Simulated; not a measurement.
**H₂Se₂ (SMILES [SeH][SeH]): one structure at several levels**

Aim: energy, forces and dipole at a structure displaced at random from a GFN2-xTB minimum, from CCSD(T) and from density functionals.

Computed with an electronic-structure code, Gaussian basis. Level: single points in def2-TZVPP.

Correlated methods freeze the cores. Filled d shells of the heavier atoms are correlated.

## Step 1: Starting geometry

SMILES `[SeH][SeH]`, 4 atoms, charge 0, spin multiplicity 1.

Atoms are counted from 1 here; the program's logs count them from 0.

Bond lengths: Se1–Se2 2.218 Å, Se1–H3 1.392 Å, Se2–H4 1.573 Å. Angles: Se2–Se1–H3 98.7°, Se1–Se2–H4 97.2°.

Geometry (Å):

```
Se    0.46890   -1.09100    0.28470
Se    0.54440    1.09510   -0.08310
H    -0.79120   -1.16190    0.87300
H    -0.30400    1.10210   -1.40710
```

## Step 2: CCSD(T)/def2-TZVPP

The input, run/in.yaml:

```yaml
crystal:
  periodic: [false, false, false]
  atoms:
    - {symbol: Se, position_ang: [0.468900, -1.091000, 0.284700]}
    - {symbol: Se, position_ang: [0.544400, 1.095100, -0.083100]}
    - {symbol: H, position_ang: [-0.791200, -1.161900, 0.873000]}
    - {symbol: H, position_ang: [-0.304000, 1.102100, -1.407100]}
basis:
  gaussian: {orbitals: def2-TZVPP}
correlation: {method: ccsd_t}
output: {forces: true}
```

No record of the launch command was kept for these runs.

Output:

```text
Functional definition: HF
  name "HF"
  cite "Fock, Z. Phys. 61, 126 (1930) doi:10.1007/BF01340294"
  parent pbe
  exchange = exact_x
  correlation = 0
802 factors; integrals over basis functions are off by at most 9.9e-4 eV
mean field evaluation 1: about -130636.9502 eV, gradient 1.1e1 eV
mean field evaluation 2: about -130637.1324 eV, gradient 1.2e1 eV
mean field evaluation 4: about -130637.7868 eV, gradient 1.4e0 eV
mean field evaluation 8: about -130637.8001 eV, gradient 4.9e-5 eV
mean field evaluation 16: about -130637.5561 eV, gradient 1.3e0 eV
mean field -130637.80006273 eV, -4800.8506028240 hartree, gradient 2.1e-6 eV, S^2 0.000000; 0 other end points of the search recorded, 0 dependent functions left out
18 core orbitals not correlated: weight in the atoms' cores, before any rotation towards them, 1.000 or more for the frozen orbitals, at most 0.000 for the correlated occupied ones
reference -130637.80006273 eV, -4800.8506028240 hartree; 17, 17 occupied and 89, 89 virtual orbitals, 802 factors
second order -14.97317024 eV of doubles, -0.00000000 eV of singles
cycle   1  -14.94632495 eV  change    2.7e-2 eV  update   7.9e-2
cycle   2  -15.37438748 eV  change   -4.3e-1 eV  update   2.3e-2
cycle   3  -15.39631246 eV  change   -2.2e-2 eV  update   9.3e-3
cycle   4  -15.39031051 eV  change    6.0e-3 eV  update   2.5e-3
cycle   5  -15.39121338 eV  change   -9.0e-4 eV  update   1.0e-3
cycle   6  -15.39089083 eV  change    3.2e-4 eV  update   3.9e-4
cycle   7  -15.39080759 eV  change    8.3e-5 eV  update   1.4e-4
cycle   8  -15.39087747 eV  change   -7.0e-5 eV  update   5.1e-5
cycle   9  -15.39087240 eV  change    5.1e-6 eV  update   2.0e-5
cycle  10  -15.39086662 eV  change    5.8e-6 eV  update   8.0e-6
cycle  11  -15.39087301 eV  change   -6.4e-6 eV  update   3.1e-6
perturbative correction -0.56773559 eV, -0.0208638983 hartree
the calculation of the forces begins
Total energy: -130653.75867133 eV, -4801.4370708732 hartree
Atom 0 at     0.468900    -1.091000     0.284700 Å, force     1.714975    -1.869434    -0.526080 eV/Å
Atom 1 at     0.544400     1.095100    -0.083100 Å, force    -0.977939     1.839218    -1.740465 eV/Å
Atom 2 at    -0.791200    -1.161900     0.873000 Å, force    -1.718100    -0.041062     0.877710 eV/Å
Atom 3 at    -0.304000     1.102100    -1.407100 Å, force     0.981064     0.071277     1.388835 eV/Å
Dipole moment:    -0.187733    -0.011133    -0.036866 e Å
```

It took 32 s on 4 threads, shared host; peak memory 0.91 GiB.

## Step 3: PBE0-D4/def2-TZVPP

Changes to run/in.yaml since step 2:

```diff
@@ -9,3 +9,3 @@
   gaussian: {orbitals: def2-TZVPP}
-correlation: {method: ccsd_t}
-output: {forces: true}
+hamiltonian: {xc: pbe0, dispersion: d4}
+output: {forces: true, orbitals: {seedname: orbitals}}
```

The log in run was not kept; the run's report gives a total energy of -130716.495652 eV.

Wall time 0.85 s (4 threads, shared host); peak memory 0.27 GiB.

## Step 4: wB97M-V/def2-TZVPP

Changes to run/in.yaml since step 3:

```diff
@@ -9,3 +9,3 @@
   gaussian: {orbitals: def2-TZVPP}
-hamiltonian: {xc: pbe0, dispersion: d4}
-output: {forces: true, orbitals: {seedname: orbitals}}
+hamiltonian: {xc: {name: wB97M-V}}
+output: {forces: true}
```

Output:

```text
Functional definition: wB97M-V
  name "wB97M-V"
  cite "Mardirossian & Head-Gordon, J. Chem. Phys. 144, 214110 (2016) doi:10.1063/1.4952647"
  cite "Becke, J. Chem. Phys. 107, 8554 (1997) doi:10.1063/1.475007"
  cite "Vydrov & Van Voorhis, J. Chem. Phys. 133, 244103 (2010) doi:10.1063/1.3521275"
  # Of w^i u^j: cxij and so on, Table III.
  parameter omega = 0.3/bohr
  parameter cx = 0.15
  parameter cx01 = 1.007
  parameter cx10 = 0.259
  parameter css00 = 0.443
  parameter css04 = -1.437
  parameter css10 = -4.535
  parameter css20 = -3.390
  parameter css43 = 4.278
  parameter cos00 = 1.000
  parameter cos10 = 1.358
  parameter cos20 = 2.924
  parameter cos21 = -8.812
  parameter cos60 = -1.390
  parameter cos61 = 9.142
  parameter b = 6.0
  parameter c = 0.01
  gx(w, u) = 1 - cx + cx01*u + cx10*w
  gss(w, u) = css00 + css04*u^4 + css10*w + css20*w^2 + css43*w^4*u^3
  gos(w, u) = cos00 + cos10*w + (cos20 + cos21*u)*w^2 + (cos60 + cos61*u)*w^6
  exchange = spin_sum(e_x_unif_sr(omega)*gx(b97_w, b97_u_x)) + cx*exact_x_sr(omega) + exact_x_lr(omega)
  correlation = spin_sum(e_c_pw_mod_same_spin*gss(b97_w, b97_u_same))
      + integral(e_c_pw_mod_opposite_spin*gos(b97_w_opposite, b97_u_opposite)) + vv10(b, c)
908 factors; their error is unknown
162 factors; integrals over basis functions are off by at most 3.3e-5 eV
mean field evaluation 1: about -130723.5644 eV, gradient 1.1e1 eV
mean field evaluation 2: about -130723.8334 eV, gradient 5.6e0 eV
mean field evaluation 4: about -130723.8813 eV, gradient 3.9e-1 eV
mean field evaluation 8: about -130724.3570 eV, gradient 3.9e-1 eV
mean field evaluation 16: about -130724.3571 eV, gradient 7.6e-5 eV
mean field -130724.35713549 eV, -4804.0315165776 hartree, gradient 7.6e-5 eV, S^2 0.000000; 0 other end points of the search recorded, 0 dependent functions left out
the calculation of the forces begins
reference -130724.35717055 eV, -4804.0315178660 hartree; 35, 35 occupied and 89, 89 virtual orbitals, 908 factors
Total energy: -130724.35717055 eV, -4804.0315178660 hartree
Atom 0 at     0.468900    -1.091000     0.284700 Å, force     1.761618    -1.763422    -0.568029 eV/Å
Atom 1 at     0.544400     1.095100    -0.083100 Å, force    -1.011318     1.733077    -1.759322 eV/Å
Atom 2 at    -0.791200    -1.161900     0.873000 Å, force    -1.758077    -0.034000     0.894153 eV/Å
Atom 3 at    -0.304000     1.102100    -1.407100 Å, force     1.007777     0.064345     1.433198 eV/Å
Dipole moment:    -0.184655    -0.011023    -0.035963 e Å
```

It took 2.2 s on 4 threads, shared host; peak memory 0.34 GiB.

## Step 5: r2SCAN-D4/def2-TZVPP

Changes to run/in.yaml since step 4:

```diff
@@ -9,3 +9,3 @@
   gaussian: {orbitals: def2-TZVPP}
-hamiltonian: {xc: {name: wB97M-V}}
+hamiltonian: {xc: r2scan, dispersion: d4}
 output: {forces: true}
```

Output:

```text
Functional definition: r2SCAN
  name "r2SCAN"
  cite "Furness, Kaplan, Ning, Perdew & Sun, J. Phys. Chem. Lett. 11, 8208 (2020) doi:10.1021/acs.jpclett.0c02405"
  cite "Furness, Kaplan, Ning, Perdew & Sun, J. Phys. Chem. Lett. 11, 9248 (2020) doi:10.1021/acs.jpclett.0c03077"
  parent r2scan
  parameter k0 = 0.174
  parameter k1 = 0.065
  parameter a1 = 4.9479
  exchange = r2scan_x(k0 = k0, k1 = k1, a1 = a1)
  correlation = r2scan_c
892 factors; their error is unknown
mean field evaluation 1: about -130731.0012 eV, gradient 1.2e1 eV
mean field evaluation 2: about -130731.1668 eV, gradient 7.3e0 eV
mean field evaluation 4: about -130731.3025 eV, gradient 7.1e-1 eV
mean field evaluation 8: about -130731.2447 eV, gradient 2.2e-1 eV
mean field evaluation 16: about -130731.2448 eV, gradient 2.4e-5 eV
mean field -130731.24476700 eV, -4804.2846323670 hartree, gradient 2.4e-5 eV, S^2 0.000000; 0 other end points of the search recorded, 0 dependent functions left out
the calculation of the forces begins
reference -130731.24477553 eV, -4804.2846326805 hartree; 35, 35 occupied and 89, 89 virtual orbitals, 892 factors
Total energy: -130731.26013931 eV, -4804.2851972889 hartree
Atom 0 at     0.468900    -1.091000     0.284700 Å, force     1.878096    -1.758440    -0.594732 eV/Å
Atom 1 at     0.544400     1.095100    -0.083100 Å, force    -0.910849     1.717033    -1.620563 eV/Å
Atom 2 at    -0.791200    -1.161900     0.873000 Å, force    -1.874468    -0.069144     0.960637 eV/Å
Atom 3 at    -0.304000     1.102100    -1.407100 Å, force     0.907221     0.110551     1.254658 eV/Å
Dipole moment:    -0.190253    -0.014251    -0.037283 e Å
```

Run time: 1 s. Hardware: 4 threads, shared host; peak memory 0.18 GiB.

## Step 6: PBE-D4/def2-TZVPP

Changes to run/in.yaml since step 5:

```diff
@@ -9,3 +9,3 @@
   gaussian: {orbitals: def2-TZVPP}
-hamiltonian: {xc: r2scan, dispersion: d4}
+hamiltonian: {xc: pbe, dispersion: d4}
 output: {forces: true}
```

The log in run was not kept; the run's report gives a total energy of -130712.313301 eV.

It took 0.5 s on 4 threads, shared host; peak memory 0.16 GiB.

## Step 7: r2SCANh-D4/def2-TZVPP

Changes to run/in.yaml since step 6:

```diff
@@ -9,3 +9,3 @@
   gaussian: {orbitals: def2-TZVPP}
-hamiltonian: {xc: pbe, dispersion: d4}
+hamiltonian: {xc: {name: r2SCANh}, dispersion: d4}
 output: {forces: true}
```

The log in run was not kept; the run's report gives a total energy of -130731.085598 eV.

It took 1.2 s on 4 threads, shared host; peak memory 0.28 GiB.

## Step 8: BLYP-D4/def2-TZVPP

Changes to run/in.yaml since step 7:

```diff
@@ -9,3 +9,3 @@
   gaussian: {orbitals: def2-TZVPP}
-hamiltonian: {xc: {name: r2SCANh}, dispersion: d4}
+hamiltonian: {xc: {name: BLYP}, dispersion: d4}
 output: {forces: true}
```

The log in run was not kept; the run's report gives a total energy of -130733.960406 eV.

Run time: 0.5 s. Hardware: 4 threads, shared host; peak memory 0.16 GiB.

## Step 9: The levels compared

```tsv
method	RMS force component (eV/Å)	RMS error against CCSD(T) (eV/Å)	angle to CCSD(T) forces (°)	dipole (D)
CCSD(T)	1.313	reference	reference	0.92
PBE0-D4	1.301	0.112	4.9	0.94
wB97M-V	1.311	0.052	2.3	0.91
r2SCAN-D4	1.298	0.106	4.6	0.93
PBE-D4	1.376	0.257	10.7	0.86
r2SCANh-D4	1.284	0.094	3.9	0.95
BLYP-D4	1.477	0.347	12.6	0.80
```

Energy less the free neutral atoms in their ground states at the same level (atoms from separate runs):

Differences are taken before rounding.

```tsv
method	rung	energy less atoms (eV)	from CCSD(T) (eV)
PBE-D4	GGA	-9.249	-0.510
BLYP-D4	GGA	-9.033	-0.293
r2SCAN-D4	meta-GGA	-9.111	-0.372
PBE0-D4	hybrid	-8.992	-0.252
r2SCANh-D4	hybrid	-9.012	-0.273
wB97M-V	range-separated hybrid	-8.910	-0.170
Hartree-Fock	wavefunction	-5.350	+3.390
MP2	wavefunction	-8.708	+0.031
CCSD	wavefunction	-8.518	+0.221
CCSD(T)	wavefunction	-8.739	0
```

Cost and force error (times from a shared host):

```tsv
method	time	RMS force error (eV/Å)
CCSD(T)	32 s	0
PBE0-D4	0.85 s	0.112
wB97M-V	2.2 s	0.052
r2SCAN-D4	1 s	0.106
PBE-D4	0.5 s	0.257
r2SCANh-D4	1.2 s	0.094
BLYP-D4	0.5 s	0.347
```

## Step 10: Summary of results

```
                                  quantity                                                                                              value
energy less free atoms, CCSD(T)/def2-TZVPP                                                                                          -8.739 eV
                       RMS force component                                                               1.284 to 1.477 eV/Å over the methods
                           RMS force error  PBE0-D4 0.112, wB97M-V 0.052, r2SCAN-D4 0.106, PBE-D4 0.257, r2SCANh-D4 0.094, BLYP-D4 0.347 eV/Å
                    HOMO and LUMO, PBE0-D4                                                                                 -6.97 and -1.06 eV
                             T1 diagnostic                                                                                              0.008
```

In words: Against CCSD(T) the functionals' energies less atoms differ by -0.510 to -0.170 eV, PBE-D4 by -0.510 eV. A larger basis would deepen the CCSD(T) value, while the functionals are nearly converged already, so the order here is not reliable. The forces of wB97M-V come nearest to CCSD(T), those of BLYP-D4 are farthest. Frozen-core CCSD(T) forces in triple zeta carry basis errors of their own, and this is one geometry, so small gaps rank nothing.
